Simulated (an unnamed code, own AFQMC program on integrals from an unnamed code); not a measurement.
# SiGeH₃ (doublet): AFQMC on the coupled-cluster ladder at distance Si1–Ge2 = 3.796 Å, cc-pVDZ

Aim: compute SiGeH₃ (doublet) with auxiliary-field quantum Monte Carlo on the same integrals as coupled cluster, and set the energies side by side.

Program: unnamed code, Gaussian basis, and an in-house AFQMC program on its integrals; all values are calculated. Level of theory: cc-pVDZ, frozen cores. These are calculated values, not measurements.

To be run: PBE (unrestricted); r2SCAN (unrestricted); PBE0 (unrestricted); B3LYP (unrestricted); wB97M-V (unrestricted); B2PLYP (unrestricted); CCSD(T) on ROHF; Phaseless AFQMC, CISD trial on ROHF; Phaseless AFQMC, single-determinant trial on ROHF; CCSD(T) on UHF; Phaseless AFQMC, CISD trial on UHF; Phaseless AFQMC, single-determinant trial on UHF.

1 further run of the same task is left out (it didn't finish).

### Step 1. What is computed

The geometry derives from a PBE0/def2-TZVP stationary point (not a proven minimum). One bond is set to the value named and the two fragments are kept rigid. No spin-orbit coupling is included. The filled d shell of Ge may be among the frozen orbitals whatever the setting's name suggests; the logs give the count.

5 atoms, charge 0, spin multiplicity 2.

Atoms are counted from 1 here; the program's logs count them from 0.

Bond lengths: Si1–H3 1.492 Å, Si1–H4 1.492 Å, Ge2–H5 1.595 Å. Angles: H3–Si1–H4 106.9°.

Coordinates:

```csv
atom,x (Å),y (Å),z (Å)
Si1,0.00000,0.03828,2.67625
Ge2,0.00000,-0.03664,-1.11902
H3,0.00000,1.20595,3.60528
H4,0.00000,-1.18916,3.52386
H5,0.00000,1.55729,-1.05585
```

### Step 2. PBE (unrestricted)

Input file in.yaml:

```yaml
crystal:
  periodic: [false, false, false]
  atoms:
    - {symbol: Si, position_ang: [0.000000, 0.038285, 2.676246]}
    - {symbol: Ge, position_ang: [0.000000, -0.036644, -1.119015]}
    - {symbol: H, position_ang: [0.000000, 1.205947, 3.605279]}
    - {symbol: H, position_ang: [0.000000, -1.189163, 3.523862]}
    - {symbol: H, position_ang: [0.000000, 1.557293, -1.055853]}
basis:
  gaussian: {orbitals: cc-pVDZ}
magnetization: {spin_polarized: true, initial_magnetization: 1}
hamiltonian: {xc: {name: PBE}}
output: {orbitals: {seedname: orbitals}}
```

Launch:

```bash
$ dft run in.yaml --threads 1 --pin off --events-out ev --progress --plain --max-ram 1382MiB
```

Output:

```text
Functional definition: PBE
  name "PBE"
  cite "Perdew, Burke & Ernzerhof, Phys. Rev. Lett. 77, 3865 (1996) doi:10.1103/PhysRevLett.77.3865"
  parent pbe
  parameter kappa = 0.804
  parameter beta = 0.06672455060314922
  exchange = pbe_x(kappa = kappa, mu = beta*pi^2/3)
  correlation = pbe_c(beta = beta)
787 factors; their error is unknown
mean field evaluation 1: about -64422.7783 eV, gradient 1.6e1 eV
mean field evaluation 2: about -64360.5441 eV, gradient 5.3e1 eV
mean field evaluation 4: about -64426.2236 eV, gradient 6.4e0 eV
mean field evaluation 8: about -64426.8671 eV, gradient 1.8e-1 eV
mean field evaluation 16: about -64426.8568 eV, gradient 5.4e-4 eV
mean field evaluation 32: about -64424.3585 eV, gradient 6.3e0 eV
mean field evaluation 64: about -64426.3253 eV, gradient 7.5e-1 eV
mean field evaluation 96: about -64426.3940 eV, gradient 2.7e0 eV
mean field -64426.85680663 eV, -2367.6433175516 hartree, gradient 1.8e-5 eV, S^2 0.752326; 12 other end points of the search recorded, 0 dependent functions left out
reference -64426.85684438 eV, -2367.6433189388 hartree; 25, 24 occupied and 35, 36 virtual orbitals, 787 factors
Total energy: -64426.85684438 eV, -2367.6433189388 hartree
```

It took 12 s on 1 thread of Arm Neoverse V2, shared host.

From the report: ⟨S²⟩ of the determinant 0.752 (pure doublet: 0.75).

### Step 3. r2SCAN (unrestricted)

in.yaml: that of step 2 with these lines changed.

```diff
@@ -11,3 +11,2 @@
 magnetization: {spin_polarized: true, initial_magnetization: 1}
-hamiltonian: {xc: {name: PBE}}
-output: {orbitals: {seedname: orbitals}}
+hamiltonian: {xc: {name: r2SCAN}}
```

Same command.

Output, shortened:

```text
Functional definition: r2SCAN
  name "r2SCAN"
  cite "Furness, Kaplan, Ning, Perdew & Sun, J. Phys. Chem. Lett. 11, 8208 (2020) doi:10.1021/acs.jpclett.0c02405"
  cite "Furness, Kaplan, Ning, Perdew & Sun, J. Phys. Chem. Lett. 11, 9248 (2020) doi:10.1021/acs.jpclett.0c03077"
  parent r2scan
[...]
787 factors; their error is unknown
[...]
mean field -64438.26587053 eV, -2368.0625929167 hartree, gradient 4.2e-6 eV, S^2 0.755007; 10 other end points of the search recorded, 0 dependent functions left out
reference -64438.26588281 eV, -2368.0625933680 hartree; 25, 24 occupied and 35, 36 virtual orbitals, 787 factors
Total energy: -64438.26588281 eV, -2368.0625933680 hartree
```

Run time: 26 s. Hardware: 1 thread of Arm Neoverse V2, shared host.

From the report: ⟨S²⟩ of the determinant 0.755 (pure doublet: 0.75).

### Step 4. PBE0 (unrestricted)

in.yaml: that of step 3 with these lines changed.

```diff
@@ -11,2 +11,3 @@
 magnetization: {spin_polarized: true, initial_magnetization: 1}
-hamiltonian: {xc: {name: r2SCAN}}
+hamiltonian: {xc: {name: PBE0}}
+output: {orbitals: {seedname: orbitals}}
```

Same command.

Output, shortened:

```text
Functional definition: PBE0
  name "PBE0"
  cite "Adamo & Barone, J. Chem. Phys. 110, 6158 (1999) doi:10.1063/1.478522"
  cite "Perdew, Burke & Ernzerhof, Phys. Rev. Lett. 77, 3865 (1996) doi:10.1103/PhysRevLett.77.3865"
  parent pbe
[...]
644 factors; integrals over basis functions are off by at most 1.2e-3 eV
[...]
mean field -64428.90698148 eV, -2367.7186600879 hartree, gradient 2.5e-6 eV, S^2 0.753496; 6 other end points of the search recorded, 0 dependent functions left out
reference -64428.90700986 eV, -2367.7186611306 hartree; 25, 24 occupied and 35, 36 virtual orbitals, 644 factors
Total energy: -64428.90700986 eV, -2367.7186611306 hartree
```

Run time: 9 s. Hardware: 1 thread of Arm Neoverse V2, shared host.

From the report: ⟨S²⟩ of the determinant 0.753 (pure doublet: 0.75).

### Step 5. B3LYP (unrestricted)

in.yaml: that of step 4 with these lines changed.

```diff
@@ -11,3 +11,2 @@
 magnetization: {spin_polarized: true, initial_magnetization: 1}
-hamiltonian: {xc: {name: PBE0}}
-output: {orbitals: {seedname: orbitals}}
+hamiltonian: {xc: {name: B3LYP}}
```

The command is unchanged.

Output, shortened:

```text
Functional definition: B3LYP
  name "B3LYP"
  cite "Stephens, Devlin, Chabalowski & Frisch, J. Phys. Chem. 98, 11623 (1994) doi:10.1021/j100096a001"
  cite "Becke, Phys. Rev. A 38, 3098 (1988) doi:10.1103/PhysRevA.38.3098"
  cite "Lee, Yang & Parr, Phys. Rev. B 37, 785 (1988) doi:10.1103/PhysRevB.37.785"
  cite "Vosko, Wilk & Nusair, Can. J. Phys. 58, 1200 (1980) doi:10.1139/p80-159"
[...]
644 factors; integrals over basis functions are off by at most 1.2e-3 eV
[...]
mean field -64441.62568046 eV, -2368.1860636543 hartree, gradient 7.6e-6 eV, S^2 0.752014; 6 other end points of the search recorded, 0 dependent functions left out
reference -64441.62593123 eV, -2368.1860728700 hartree; 25, 24 occupied and 35, 36 virtual orbitals, 644 factors
Total energy: -64441.62593123 eV, -2368.1860728700 hartree
```

It took 7.5 s on 1 thread of Arm Neoverse V2, shared host.

From the report: ⟨S²⟩ of the determinant 0.752 (pure doublet: 0.75).

### Step 6. wB97M-V (unrestricted)

in.yaml: that of step 5 with these lines changed.

```diff
@@ -11,2 +11,3 @@
 magnetization: {spin_polarized: true, initial_magnetization: 1}
-hamiltonian: {xc: {name: B3LYP}}
+hamiltonian: {xc: {name: wB97M-V}}
+output: {orbitals: {seedname: orbitals}}
```

Same command.

Output, shortened:

```text
Functional definition: wB97M-V
  name "wB97M-V"
  cite "Mardirossian & Head-Gordon, J. Chem. Phys. 144, 214110 (2016) doi:10.1063/1.4952647"
  cite "Becke, J. Chem. Phys. 107, 8554 (1997) doi:10.1063/1.475007"
  cite "Vydrov & Van Voorhis, J. Chem. Phys. 133, 244103 (2010) doi:10.1063/1.3521275"
  # Of w^i u^j: cxij and so on, Table III.
[...]
  gx(w, u) = 1 - cx + cx01*u + cx10*w
  gss(w, u) = css00 + css04*u^4 + css10*w + css20*w^2 + css43*w^4*u^3
  gos(w, u) = cos00 + cos10*w + (cos20 + cos21*u)*w^2 + (cos60 + cos61*u)*w^6
[...]
      + integral(e_c_pw_mod_opposite_spin*gos(b97_w_opposite, b97_u_opposite)) + vv10(b, c)
644 factors; integrals over basis functions are off by at most 1.2e-3 eV
205 factors; integrals over basis functions are off by at most 8.6e-6 eV
[...]
mean field -64435.58041138 eV, -2367.9639041133 hartree, gradient 1.1e-5 eV, S^2 0.752411; 2 other end points of the search recorded, 0 dependent functions left out
reference -64435.58045243 eV, -2367.9639056215 hartree; 25, 24 occupied and 35, 36 virtual orbitals, 644 factors
Total energy: -64435.58045243 eV, -2367.9639056215 hartree
```

Wall time 18 s (1 thread of Arm Neoverse V2, shared host); peak memory 0.27 GiB.

From the report: ⟨S²⟩ of the determinant 0.752 (pure doublet: 0.75).

### Step 7. B2PLYP (unrestricted)

in.yaml: that of step 6 with these lines changed.

```diff
@@ -11,3 +11,3 @@
 magnetization: {spin_polarized: true, initial_magnetization: 1}
-hamiltonian: {xc: {name: wB97M-V}}
-output: {orbitals: {seedname: orbitals}}
+hamiltonian: {xc: {name: B2PLYP}}
+correlation: {electrons: outside_noble_gas}
```

Same command.

Output, shortened:

```text
Functional definition: B2PLYP
  name "B2PLYP"
  cite "Grimme, J. Chem. Phys. 124, 034108 (2006) doi:10.1063/1.2148954"
  cite "Becke, Phys. Rev. A 38, 3098 (1988) doi:10.1103/PhysRevA.38.3098"
  cite "Lee, Yang & Parr, Phys. Rev. B 37, 785 (1988) doi:10.1103/PhysRevB.37.785"
[...]
644 factors; integrals over basis functions are off by at most 1.2e-3 eV
[...]
mean field -64423.18287619 eV, -2367.5083030984 hartree, gradient 1.5e-6 eV, S^2 0.888455; 8 other end points of the search recorded, 0 dependent functions left out
19 core orbitals not correlated: weight in the atoms' cores, before any rotation towards them, 0.999 or more for the frozen orbitals, at most 0.000 for the correlated occupied ones
reference -64423.18303661 eV, -2367.5083089937 hartree; 6, 5 occupied and 35, 36 virtual orbitals, 644 factors
second order -5.13378279 eV of doubles, -0.00000000 eV of singles
Total energy: -64424.56915796 eV, -2367.5592480138 hartree
```

It took 16 s on 1 thread of Arm Neoverse V2, shared host.

From the report: ⟨S²⟩ of the determinant 0.888 (pure doublet: 0.75).

### Step 8. CCSD(T) on ROHF

in.yaml: that of step 7 with these lines changed.

```diff
@@ -10,4 +10,3 @@
   gaussian: {orbitals: cc-pVDZ}
-magnetization: {spin_polarized: true, initial_magnetization: 1}
-hamiltonian: {xc: {name: B2PLYP}}
-correlation: {electrons: outside_noble_gas}
+magnetization: {spin_polarized: false, initial_magnetization: 1}
+correlation: {method: ccsd_t, electrons: outside_noble_gas, hamiltonian_folder: ham}
```

Same command.

Output, shortened:

```text
Functional definition: HF
  name "HF"
  cite "Fock, Z. Phys. 61, 126 (1930) doi:10.1007/BF01340294"
  parent pbe
[...]
644 factors; integrals over basis functions are off by at most 1.2e-3 eV
[...]
mean field -64378.89739264 eV, -2365.8808415954 hartree, gradient 6.2e-6 eV, S^2 0.750000; 11 other end points of the search recorded, 0 dependent functions left out
[...]
determinant -64378.89739264 eV, -2365.8808415954 hartree, with singles and doubles -64384.39941179 eV, -2366.0830370701 hartree
determinant -64378.44705756 eV, -2365.8642920867 hartree, with singles and doubles -64384.02418755 eV, -2366.0692478335 hartree
determinant -64377.66974575 eV, -2365.8357264044 hartree, with singles and doubles -64383.78688066 eV, -2366.0605269661 hartree
determinant -64377.65450014 eV, -2365.8351661386 hartree, with singles and doubles -64383.74567860 eV, -2366.0590128184 hartree
determinant -64377.62608080 eV, -2365.8341217471 hartree, with singles and doubles -64383.72191514 eV, -2366.0581395274 hartree
determinant -64375.75155787 eV, -2365.7652343000 hartree, with singles and doubles -64382.61153151 eV, -2366.0173336815 hartree
determinant -64378.89739264 eV, -2365.8808415954 hartree, with singles and doubles -64384.40025913 eV, -2366.0830682089 hartree
determinant -64378.44705756 eV, -2365.8642920867 hartree, with singles and doubles -64384.02434170 eV, -2366.0692534985 hartree
[...]
19 core orbitals not correlated: weight in the atoms' cores, before any rotation towards them, 1.000 or more for the frozen orbitals, at most 0.000 for the correlated occupied ones
reference -64378.89739264 eV, -2365.8808415954 hartree; 6, 5 occupied and 35, 36 virtual orbitals, 644 factors
second order -4.13682649 eV of doubles, -0.05453100 eV of singles
cycle   1  -5.50287133 eV  change   -4.8e-6 eV  update   4.1e-6
perturbative correction -0.11701470 eV, -0.0043002108 hartree
Total energy: -64384.51727867 eV, -2366.0873685977 hartree
```

Run time: 17 s. Hardware: 1 thread of Arm Neoverse V2, shared host.

From the report: correlation -5.6199 eV; T1 0.020; largest double amplitude 0.07.

This run also writes the integrals to the folder ham.

### Step 9. Phaseless AFQMC, CISD trial on ROHF

It reads the integrals that the CCSD(T) run on this determinant wrote.

Launch:

```bash
$ afqmc ham --method phaseless --trial cisd --walkers 60 --populations 1 --least-time 40 --time-step 0.005 --steps-per-block 50 --equilibration-blocks 40 --max-blocks 300 --target-error 0.0008 --factor-cut 1e-05 --start spin_pure --seed 712 --release-times 0.24,0.51,0.99,1.62,2.4 --release-step 0.03 --release-every 4 --taylor-order 6
```

Output:

```text
orbitals 41  electrons 6 5  factors 301 of 644
reference energy -2365.88084160 Eh
CCSD correlation -0.20222640 Eh in 16 cycles, weight of the determinant in the CISD state 0.8508
energy of the start -2366.083063 Eh
 block  time / (1/Eh)  mean weight  energy / Eh
     1     0.250  1.0005  -2366.079389
     2     0.500  0.9987  -2366.079208
     3     0.750  0.9995  -2366.081028
     4     1.000  0.9979  -2366.082843
     5     1.250  1.0011  -2366.083503
     6     1.500  1.0008  -2366.084427
     7     1.750  1.0006  -2366.085517
     8     2.000  0.9996  -2366.087197
     9     2.250  1.0017  -2366.086360
    10     2.500  0.9981  -2366.085883
    11     2.750  1.0000  -2366.086061
    16     4.000  1.0004  -2366.089850
    21     5.250  1.0008  -2366.089795
    26     6.500  1.0002  -2366.088498
    31     7.750  1.0016  -2366.085734
    36     9.000  0.9998  -2366.091742
    41    10.250  0.9990  -2366.089475
    46    11.500  1.0008  -2366.092190
    51    12.750  1.0011  -2366.088584
    56    14.000  0.9999  -2366.087969
    61    15.250  0.9996  -2366.092117
    66    16.500  1.0009  -2366.088317
    71    17.750  1.0001  -2366.094416
    76    19.000  1.0008  -2366.082288
    81    20.250  1.0000  -2366.086194
    86    21.500  0.9997  -2366.087284
    91    22.750  1.0001  -2366.090582
    96    24.000  1.0012  -2366.089066
   101    25.250  1.0011  -2366.089906
   106    26.500  0.9995  -2366.092064
   111    27.750  0.9993  -2366.093054
   116    29.000  1.0019  -2366.091888
   121    30.250  1.0000  -2366.087671
   126    31.500  0.9982  -2366.089130
   131    32.750  0.9987  -2366.084701
   136    34.000  0.9984  -2366.086962
   141    35.250  1.0003  -2366.091310
   146    36.500  1.0006  -2366.087666
   151    37.750  1.0018  -2366.092566
   156    39.000  1.0005  -2366.088005
   161    40.250  0.9996  -2366.089542
   166    41.500  1.0009  -2366.083502
   171    42.750  0.9982  -2366.083407
   176    44.000  1.0013  -2366.085031
   181    45.250  0.9987  -2366.086849
   186    46.500  0.9987  -2366.089598
   191    47.750  0.9999  -2366.086370
   196    49.000  1.0016  -2366.089742
blocks merged  error / Eh  count
     1  0.000261  160
     2  0.000320  80
     4  0.000359  40
     8  0.000404  20
    16  0.000453  10
released: time / (1/Eh)  energy / Eh  error  mean overlap
  0.24  -2366.089126  0.000424  0.9998
  0.51  -2366.089387  0.000646  0.9848
  0.99  -2366.088166  0.000609  1.0228
  1.62  -2366.089511  0.000657  1.0147
  2.40  -2366.089038  0.000625  1.0158
energy -2366.089263 +/- 0.000404 Eh
```

Hardware: 1 thread of Arm Neoverse V2, shared host.

Energy -64384.5688 ± 0.0110 eV. Caveats: constraint bias not in the error.

### Step 10. Phaseless AFQMC, single-determinant trial on ROHF

It reads the integrals that the CCSD(T) run on this determinant wrote.

Launch:

```bash
$ afqmc ham --method phaseless --trial hf --walkers 120 --populations 1 --least-time 40 --time-step 0.005 --steps-per-block 20 --equilibration-blocks 160 --max-blocks 600 --target-error 0.0024000000000000002 --factor-cut 1e-05 --start spin_pure --seed 3795 --taylor-order 6
```

Output:

```text
orbitals 41  electrons 6 5  factors 301 of 644
reference energy -2365.88084160 Eh
CCSD correlation -0.20222640 Eh in 16 cycles, weight of the determinant in the CISD state 0.8508
energy of the start -2365.880872 Eh
 block  time / (1/Eh)  mean weight  energy / Eh
     1     0.100  1.0019  -2365.911523
     2     0.200  1.0016  -2365.936338
     3     0.300  1.0015  -2365.955670
     4     0.400  1.0020  -2365.973005
     5     0.500  1.0013  -2365.989115
     6     0.600  1.0009  -2366.001598
     7     0.700  0.9998  -2366.009955
     8     0.800  1.0004  -2366.018382
     9     0.900  1.0002  -2366.024499
    10     1.000  0.9996  -2366.037272
    15     1.500  0.9998  -2366.046398
    29     2.900  0.9999  -2366.074974
    43     4.300  0.9998  -2366.068021
    57     5.700  0.9999  -2366.086294
    71     7.100  0.9995  -2366.073089
    85     8.500  0.9985  -2366.119825
    99     9.900  0.9999  -2366.095597
   113    11.300  1.0016  -2366.109708
   127    12.700  1.0001  -2366.088508
   141    14.100  1.0004  -2366.128439
   155    15.500  1.0011  -2366.064630
   169    16.900  1.0006  -2366.101548
   183    18.300  0.9994  -2366.090546
   197    19.700  0.9931  -2366.054159
   211    21.100  0.9993  -2366.099688
   225    22.500  0.9986  -2366.113057
   239    23.900  0.9991  -2366.088963
   253    25.300  0.9993  -2366.092498
   267    26.700  0.9991  -2366.079363
   281    28.100  0.9988  -2366.080742
   295    29.500  1.0005  -2366.057326
   309    30.900  0.9986  -2366.073797
   323    32.300  0.9998  -2366.105187
   337    33.700  0.9994  -2366.088982
   351    35.100  0.9992  -2366.096901
   365    36.500  0.9996  -2366.075630
   379    37.900  1.0005  -2366.074416
   393    39.300  1.0012  -2366.098789
   407    40.700  1.0010  -2366.076137
   421    42.100  0.9993  -2366.081872
   435    43.500  0.9998  -2366.084267
   449    44.900  0.9983  -2366.073865
   463    46.300  1.0019  -2366.078955
   477    47.700  1.0006  -2366.111013
   491    49.100  1.0000  -2366.106654
   505    50.500  0.9989  -2366.089026
   519    51.900  1.0004  -2366.094983
   533    53.300  1.0013  -2366.086491
   547    54.700  1.0000  -2366.094434
blocks merged  error / Eh  count
     1  0.000718  400
     2  0.000942  200
     4  0.001217  100
     8  0.001582  50
    16  0.002114  25
    32  0.002858  12
energy -2366.089803 +/- 0.002114 Eh
```

Hardware: 1 thread of Arm Neoverse V2, shared host.

Energy -64384.5835 ± 0.0575 eV. The run doesn't count as converged. Caveats: constraint bias not in the error; error not settled. The error still grows with block length (0.0430 to 0.0778 eV), so the bar may be too small.

### Step 11. CCSD(T) on UHF

in.yaml: that of step 8 with these lines changed.

```diff
@@ -10,3 +10,3 @@
   gaussian: {orbitals: cc-pVDZ}
-magnetization: {spin_polarized: false, initial_magnetization: 1}
+magnetization: {spin_polarized: true, initial_magnetization: 1}
 correlation: {method: ccsd_t, electrons: outside_noble_gas, hamiltonian_folder: ham}
```

Launch:

```bash
$ dft run in.yaml --threads 1 --pin off --events-out ev --progress --plain --max-ram 1382MiB
```

Output, shortened:

```text
Functional definition: HF
  name "HF"
  cite "Fock, Z. Phys. 61, 126 (1930) doi:10.1007/BF01340294"
  parent pbe
[...]
644 factors; integrals over basis functions are off by at most 1.2e-3 eV
[...]
mean field -64379.11164767 eV, -2365.8887153227 hartree, gradient 2.5e-6 eV, S^2 1.202036; 34 other end points of the search recorded, 0 dependent functions left out
determinant -64379.11164767 eV, -2365.8887153227 hartree, with singles and doubles -64384.35341813 eV, -2366.0813468343 hartree
determinant -64378.82175976 eV, -2365.8780621387 hartree, with singles and doubles -64383.94879921 eV, -2366.0664773629 hartree
determinant -64378.81821977 eV, -2365.8779320464 hartree, with singles and doubles -64383.82935978 eV, -2366.0620880450 hartree
determinant -64378.62092872 eV, -2365.8706817340 hartree, with singles and doubles -64383.48813282 eV, -2366.0495481855 hartree
[...]
determinant -64378.54294231 eV, -2365.8678157861 hartree, with singles and doubles -64384.02977408 eV, -2366.0694531347 hartree
determinant -64377.83534785 eV, -2365.8418121693 hartree, with singles and doubles -64384.26938686 eV, -2366.0782587420 hartree
determinant -64377.83444122 eV, -2365.8417788513 hartree, with singles and doubles -64384.28390819 eV, -2366.0787923911 hartree
determinant -64378.99249642 eV, -2365.8843365950 hartree, with singles and doubles -64384.40420478 eV, -2366.0832132089 hartree
19 core orbitals not correlated: weight in the atoms' cores, before any rotation towards them, 1.000 or more for the frozen orbitals, at most 0.000 for the correlated occupied ones
reference -64379.11164767 eV, -2365.8887153227 hartree; 6, 5 occupied and 35, 36 virtual orbitals, 644 factors
second order -3.85102605 eV of doubles, -0.00000000 eV of singles
cycle   1  -5.27949017 eV  change   -2.8e-6 eV  update   5.3e-6
perturbative correction -0.11488762 eV, -0.0042220422 hartree
Total energy: -64384.50602546 eV, -2366.0869550501 hartree
```

It took 52 s on 1 thread of Arm Neoverse V2, shared host.

From the report: ⟨S²⟩ of the determinant 1.202 (pure doublet: 0.75); correlation -5.3944 eV; T1 0.084; largest double amplitude 0.06.

This run also writes the integrals to the folder ham.

(Continued in part 2 of 2.)
